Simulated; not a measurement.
# Rb2Te5: a trial structure relaxed

Where does Rb2Te5 go from the start given, structure listed in a database for this formula (C2/m, No. 12)?

Program: an electronic-structure code. Level of theory: DFT PBE, scalar-relativistic, plane waves, PAW. These are calculated values, not measurements.

## (1) The starting structure

Symmetry: C2/m, No. 12, monoclinic system. The conventional cell has a = 11.736 Å, b = 9.272 Å, c = 5.809 Å, α = 90.00°, β = 116.96°, γ = 90.00°. Rb (site symmetry m) has 9 Te at 3.74 to 3.98 Å as nearest neighbours. Te (site symmetry 2/m) has 4 Te at 3.06 Å and 2 Rb at 3.90 Å as nearest neighbours. Te (site symmetry 1) is surrounded by 3 Te at 2.80 to 3.49 Å and 4 Rb at 3.74 to 3.98 Å.

Coordinates:

```
CELL_PARAMETERS angstrom
5.86799 -4.63622 0.00000
5.86799 4.63622 0.00000
-2.63387 0.00000 5.17722
ATOMIC_POSITIONS crystal
Rb 0.31837 0.31837 0.64140
Rb 0.68163 0.68163 0.35860
Te 0.00000 0.00000 0.00000
Te 0.85460 0.32992 0.75896
Te 0.67008 0.14540 0.24104
Te 0.14540 0.67008 0.24104
Te 0.32992 0.85460 0.75896
```

## (2) Quick check of gap, pressure and forces

Input file input.yaml:

```yaml
crystal:
  lattice:
    - [5.8679915671, -4.6362180809, 0.0]
    - [5.8679915671, 4.6362180809, 0.0]
    - [-2.633865181, 0.0, 5.1772164689]
  atoms:
    - { symbol: Rb, position: [0.31837429, 0.31837429, 0.64139643] }
    - { symbol: Rb, position: [0.68162571, 0.68162571, 0.35860357] }
    - { symbol: Te, position: [0.0, 0.0, 0.0] }
    - { symbol: Te, position: [0.85460451, 0.32991624, 0.75896072] }
    - { symbol: Te, position: [0.67008376, 0.14539549, 0.24103928] }
    - { symbol: Te, position: [0.14539549, 0.67008376, 0.24103928] }
    - { symbol: Te, position: [0.32991624, 0.85460451, 0.75896072] }
basis:
  ecutwfc: 420
kpoints:
  mp_grid: { grid: [4, 4, 4] }
hamiltonian:
  xc: pbe
scf:
  occupations: { method: gaussian, width: 0.1 }
  lower_state_search: "off"
output:
  forces: true
  stress: true
  eigenvalues: true
```

The run is started by

```console
$ dft run input.yaml --threads 1 --pin off --max-ram 2560MiB --backend cpu --events-out ev --progress --plain --runs-dir out
```

What it wrote, shortened:

```text
[...]
SCF converged after 7 iterations
Free energy (F): -41438.272210 eV
[...]
E sigma→0 (E₀):  -41438.272131 eV
Entropy (-TS):   -0.000158 eV (-0.023 meV/atom)
Fermi energy:    6.355161 eV
[...]
--- Forces (eV/Å), atoms counted from 1 ---
  atom   1  Rb    -0.02676844    -0.00000000     0.00697351
  atom   2  Rb     0.02676844     0.00000000    -0.00697351
  atom   3  Te     0.00000000     0.00000000     0.00000000
  atom   4  Te     0.01578882    -0.00170584     0.15240792
  atom   5  Te    -0.01578882    -0.00170584    -0.15240792
  atom   6  Te    -0.01578882     0.00170584    -0.15240792
  atom   7  Te     0.01578882     0.00170584     0.15240792
[...]
--- Stress (GPa, compression-positive) ---
        0.365556       0.000000      -0.112051
        0.000000       0.527081      -0.000000
       -0.112051      -0.000000       0.677105
  P = ⅓ Tr σ = 0.5232 GPa (5.232 kbar)
--- Band table (eV; the first three rows and the last of 24) ---
[...]
```

It took 11 s on 1 thread of Intel Xeon 6975P-C (Granite Rapids), shared host; peak memory 0.66 GiB.

Read-out: pressure 0.5 GPa, largest force 0.15 eV/Å, gap on this mesh 0.33 eV. The gap decides the next run's mesh: 6×6×8 points and a smearing of 0.02 eV.

(Part 1 of 3 ends here.)
